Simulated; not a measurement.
# SiC: stress in a strained cell, part 2 of 2

Aim: deform SiC (equal xx and yy strain of +2 %) and compute stress, forces and field gradients with LAPW, PAW and all-electron datasets made for the crystal.

DFT PBE; a database cell (COD). «Crystal datasets» are all-electron PAW datasets made for this crystal.

## Step 5: Datasets made for this crystal

File input.yaml:

```yaml
crystal:
  lattice:
    - [3.1375181705, 0.0, 0.0]
    - [-1.5687590853, 2.7171704406, 0.0]
    - [0.0, 0.0, 5.048]
  atoms:
    - { symbol: Si, position: [0.3333333333, 0.6666666667, 0.0] }
    - { symbol: Si, position: [0.6666666667, 0.3333333333, 0.5] }
    - { symbol: C, position: [0.3333333333, 0.6666666667, 0.385] }
    - { symbol: C, position: [0.6666666667, 0.3333333333, 0.885] }
kpoints:
  mp_grid: { grid: [15, 15, 8] }
scf:
  occupations: { method: fermi_dirac, width: 0.08 }
hamiltonian:
  xc: pbe
  pseudopotentials: { kind: all_electron, datasets: crystal }
output:
  forces: true
  stress: true
  eigenvalues: true
  efg: { contact_densities: true }
```

The run is started by

```sh
$ dft run input.yaml --threads 1 --pin off --max-ram 4096MiB --backend cpu --events-out ev --progress --plain --runs-dir out
```

What it wrote:

```text
hamiltonian.pseudopotentials.datasets: crystal makes datasets for this crystal and solves the spheres of its atoms anew in each pass: cutoff 340.0 eV, the density's 1700.0 eV; for an error of 0.50 meV an atom under PBE, 2.0 meV for the cell; an energy difference from a run of another recipe may be off by several times the error for the cell, under r2SCAN by more, where some 0.1 meV an atom stays at smaller errors; C in spheres of 0.968 Å, 4 of its electrons in bands; Si in spheres of 0.926 Å, 4 of its electrons in bands, 8 on its site; only band paths and densities of states list, in semicore columns, the levels of the semicore shells that are solved separately: 2s of Si, 2p of Si
band count auto-derived: 13 (N_el = 16.0; filled up to band 8; 12 by the electrons, moments and atoms)
Engine: dft
Pseudopotentials: kind: all_electron
Pseudopotential: Si, paw, valence charge 12, recommended cutoff 340 eV (normal), Koelling and Harmon's equation, gaussian nucleus
Pseudopotential: C, paw, valence charge 4, recommended cutoff 340 eV (normal), Koelling and Harmon's equation, gaussian nucleus
Functional definition: PBE
  parameter kappa = 0.804
  parameter beta = 0.06672455060314922
  exchange = pbe_x(kappa = kappa, mu = beta*pi^2/3)
  correlation = pbe_c(beta = beta)
Crystal: 4 atoms, lattice volume = 43.035 Å³
Basis set: ecut = 340 eV, 615 PW (Γ), exchange–correlation on 48×48×72 points (8 copies of the dense FFT grid, shifted against one another)
Bands: 13, of which v1, the nominal top of the filled ones, is band 8 counted from 1 (7 counted from 0)
Symmetry: 12 space group operations
Space group: P63mc (ITA 186), of the structure as read, at distance tolerance 3.5e-5 Å
k-points: 135 of 1800 (time reversal used)
Non-local potential: Si, projectors of the file, l = 0: 1, l = 1: 1
Non-local potential: C, projectors of the file, l = 0: 1, l = 1: 1
PAW form: soft (Blöchl's): semilocal exchange-correlation on the pseudo side does not see the compensation charge
PAW one-centre angular grid: Si, 110 points (default); XC on its mesh's 1869 points in the sphere
PAW one-centre angular grid: C, 110 points (default); XC on its mesh's 1959 points in the sphere
Initial density: superposition of atomic densities (neutral atoms: chi_scale 0, normalization atom)
Initial wavefunctions: pseudopotential atomic-orbital guess
Functional: x = pbe(κ = 0.804, μ = 0.2195149727645171), c = pbe(β = 0.06672455060314922)
iter 1 solved again at ethr=7.18e-2 eV; its pass at ethr=1.00e-1 eV (dr2=1.15e1 eV) is discarded
SCF iter   1: F=—  HF=-17862.046247 eV  |F-HF|=—  |Δ(HF+E_count)|=         —  Δρ=1.50e-1  dr2=1.16e1  ethr=7.18e-2  ⟨swp⟩=2.0  Hψ=10950  notcnv=0
preconditioner: auto → none  [insulator: Δε(μ)=4.249 eV  Ē_g=12.995 eV  σ=0.080 eV  W_gap=1.00  n_scr=8 (ndim 8)  ℏωp=22.6 eV  f_vac=0.000  D(μ)=0.00/eV (n_scr^D=0)  ε∞_Penn≈4.0]
iter 2 solved again at ethr=4.29e-3 eV; its pass at ethr=7.18e-2 eV (dr2=6.87e-1 eV) is discarded
SCF iter   2: F=—  HF=-17859.114284 eV  |F-HF|=—  |Δ(HF+E_count)|=    2.93e0  Δρ=4.97e-2  dr2=7.08e-1  ethr=4.29e-3  ⟨swp⟩=3.3  Hψ=8759  notcnv=0  defer=44
SCF iter   3: F=—  HF=-17858.976934 eV  |F-HF|=—  |Δ(HF+E_count)|=   1.37e-1  Δρ=1.72e-2  dr2=7.49e-2  ethr=4.29e-3  ⟨swp⟩=3.1  Hψ=4036  notcnv=0  defer=4
SCF iter   4: F=—  HF=-17859.007330 eV  |F-HF|=—  |Δ(HF+E_count)|=   3.04e-2  Δρ=4.42e-3  dr2=6.65e-3  ethr=4.68e-4  ⟨swp⟩=2.2  Hψ=4695  notcnv=0  defer=24
SCF iter   5: F=—  HF=-17859.010077 eV  |F-HF|=—  |Δ(HF+E_count)|=   2.75e-3  Δρ=6.96e-4  dr2=1.64e-4  ethr=4.16e-5  ⟨swp⟩=3.1  Hψ=3372  notcnv=0  defer=13
SCF iter   6: F=—  HF=-17859.011879 eV  |F-HF|=—  |Δ(HF+E_count)|=   1.80e-3  Δρ=2.91e-4  dr2=1.29e-5  ethr=1.03e-6  ⟨swp⟩=3.2  Hψ=5357  notcnv=0  defer=10
SCF iter   7: F=—  HF=-17859.011895 eV  |F-HF|=—  |Δ(HF+E_count)|=   1.61e-5  Δρ=4.54e-5  dr2=1.08e-7  ethr=8.05e-8  ⟨swp⟩=3.0  Hψ=3501  notcnv=0  defer=4
SCF iter   8: F=-17859.011896 eV  HF=-17859.011896 eV  |F-HF|=7.54e-9  |Δ(HF+E_count)|=   8.28e-7  Δρ=6.05e-6  dr2=1.45e-8  ethr=6.77e-10  ⟨swp⟩=3.0  Hψ=3932  notcnv=0  defer=1
SCF 1 converged in 8 iterations: F = -17859.011887 eV  dr2 = 1.45e-8
  Residual-converged pass: ⟨swp⟩=3.1  Hψ=3482  notcnv=0  max |occ|·‖R‖ = 6.6e-6 eV (tolerance 6.7e-6 eV)  dr2=1.55e-8  dr2_onsite=5.93e-9  max |Δocc| = 1.8e-11
SCF converged after 8 iterations
Free energy (F): -17859.011887 eV
Harris-Foulkes:  -17859.011887 eV  (|F-HF|=7.54e-9)
Internal energy: -17859.011887 eV  (E = F + TS)
E sigma→0 (E₀):  -17859.011887 eV
Entropy (-TS):   -0.000000 eV (-0.000 meV/atom)
Past the cutoff: the bands carry plane waves up to 1.75 times it, of which those up to 1.5 times it add -0.000266 eV an atom, each by itself; the spheres take 0.000135 eV an atom off the energy for waves past 1.75 times it
By the cutoff:   a pressure is off by up to 0.007 GPa (1.2 times the spheres' own share and the shells' term, over an atom's volume, and 0.004 GPa: a bound that held against runs at twice the plane waves)
Past the cutoffs: a stress includes 0.0032 GPa for waves and charges beyond them, in addition to the slope of what the spheres take
In the spheres:  the bands' charges fall short by 3.7e-7 e at most (sound up to 1e-3), those of shells solved beside the bands by 8.0e-8 e (sound up to 5e-4)
Fermi energy:    11.714610 eV
--- Per-component energies (eV) ---
  The terms above E_closure are by the made datasets' own strengths, without shells solved beside the bands.
--- Forces (eV/Å), atoms counted from 1 ---
  atom   1  Si     0.00000000    -0.00000000     0.57057632
  atom   2  Si    -0.00000000     0.00000000     0.57057632
  atom   3  C      0.00000000     0.00000000    -0.57060254
  atom   4  C     -0.00000000     0.00000000    -0.57060254
  max |Σ_I F_I| component: 5.24e-5 eV/Å
--- Stress (GPa, compression-positive) ---
       -6.934382      -0.000000       0.000000
       -0.000000      -6.934382       0.000000
       -0.000000       0.000000      -0.960368
  P = ⅓ Tr σ = -4.9430 GPa (-49.430 kbar)
  It holds what live shells' own plane waves past their cutoff add
--- PAW observables at the nuclei: V_zz in 10²¹ V/m², potentials from the cell's mean, atoms counted from 1 ---
  atom   1  Si V_zz =    +0.990928   η = 0.0000   by run symmetry: allowed
            electrostatic potential = -1361.239525 V   contact ρ = 12816.267339 e/Å³
  atom   2  Si V_zz =    +0.990928   η = 0.0000   by run symmetry: allowed
            electrostatic potential = -1361.239525 V   contact ρ = 12816.267339 e/Å³
  atom   3  C  V_zz =    -0.050754   η = 0.0000   by run symmetry: allowed
            electrostatic potential = -417.948779 V   contact ρ = 867.106878 e/Å³
  atom   4  C  V_zz =    -0.050754   η = 0.0000   by run symmetry: allowed
            electrostatic potential = -417.948779 V   contact ρ = 867.106878 e/Å³
--- Band table (eV; the first three rows and the last of 135) ---
  k-point 0: bands = ["-4.8920", "-1.3743", "2.0772", "8.8739", "8.8739", "10.2338", "10.2338", "10.5892", "14.4924", "16.3334", "16.6386"]
  k-point 1: bands = ["-4.8159", "-1.6936", "2.5204", "8.9180", "8.9180", "10.1571", "10.1728", "10.1728", "14.5671", "16.6162", "16.6652"]
  k-point 2: bands = ["-4.5886", "-2.3626", "3.5560", "9.0463", "9.0463", "9.0920", "10.0037", "10.0037", "14.7898", "16.7687", "16.7687"]
  k-point 134: bands = ["-0.3038", "-0.3038", "2.6608", "2.6608", "4.8862", "4.8862", "8.8727", "8.8727", "15.3208", "15.3208", "16.5663"]
```

It took 14 s on 1 thread of Intel Xeon 6975P-C (Granite Rapids), shared host; peak memory 0.77 GiB.

In short: pressure -4.94 GPa; gap on the k mesh 2.33 eV; largest force 0.571 eV/Å; Vzz Si1 0.99 (η = 0.00), C3 -0.05 (η = 0.00) (10²¹ V/m²).

## Step 6: Side by side

Stress (GPa, compression positive):

```csv
method,xx,yy,zz,yz,xz,xy
LAPW,-6.93,-6.93,-0.96,0.00,0.00,0.00
PAW,-6.96,-6.96,-0.99,0.00,0.00,0.00
crystal datasets,-6.93,-6.93,-0.96,0.00,0.00,0.00
```

Forces (eV/Å):

```csv
atom,LAPW x,LAPW y,LAPW z,PAW x,PAW y,PAW z,crystal datasets x,crystal datasets y,crystal datasets z
Si1,0.000,0.000,0.571,0.000,0.000,0.571,0.000,0.000,0.571
Si2,0.000,0.000,0.571,0.000,0.000,0.571,0.000,0.000,0.571
C3,0.000,0.000,-0.571,0.000,0.000,-0.571,0.000,0.000,-0.571
C4,0.000,0.000,-0.571,0.000,0.000,-0.571,0.000,0.000,-0.571
```

```
          method  pressure (GPa)  gap on the k mesh (eV)  largest force (eV/Å)  Vzz Si1 (10²¹ V/m²)  Vzz C3 (10²¹ V/m²)  SCF cycles, all passes
            LAPW           -4.94                    2.33                 0.571                    –                   –                       8
             PAW           -4.97                    2.33                 0.571                 1.01               -0.07                       6
crystal datasets           -4.94                    2.33                 0.571                 0.99               -0.05                       8
```

## Step 7: What came out

What follows sums up all 2 parts.

| quantity | value |
| --- | --- |
| pressure | LAPW -4.94, PAW -4.97, crystal datasets -4.94 GPa |
| largest shear or deviatoric stress (LAPW) | 3.98 GPa |

The largest part of the stress beyond the pressure is 3.98 GPa in size, in the zz component; the atoms are carried along and not relaxed. No run of the undeformed cell stands beside it, so the pressure holds what the given cell had before the change. PAW: stress within 0.04 GPa of LAPW, forces within 1 meV/Å. Crystal datasets: stress within 0.01 GPa of LAPW, forces within 1 meV/Å.
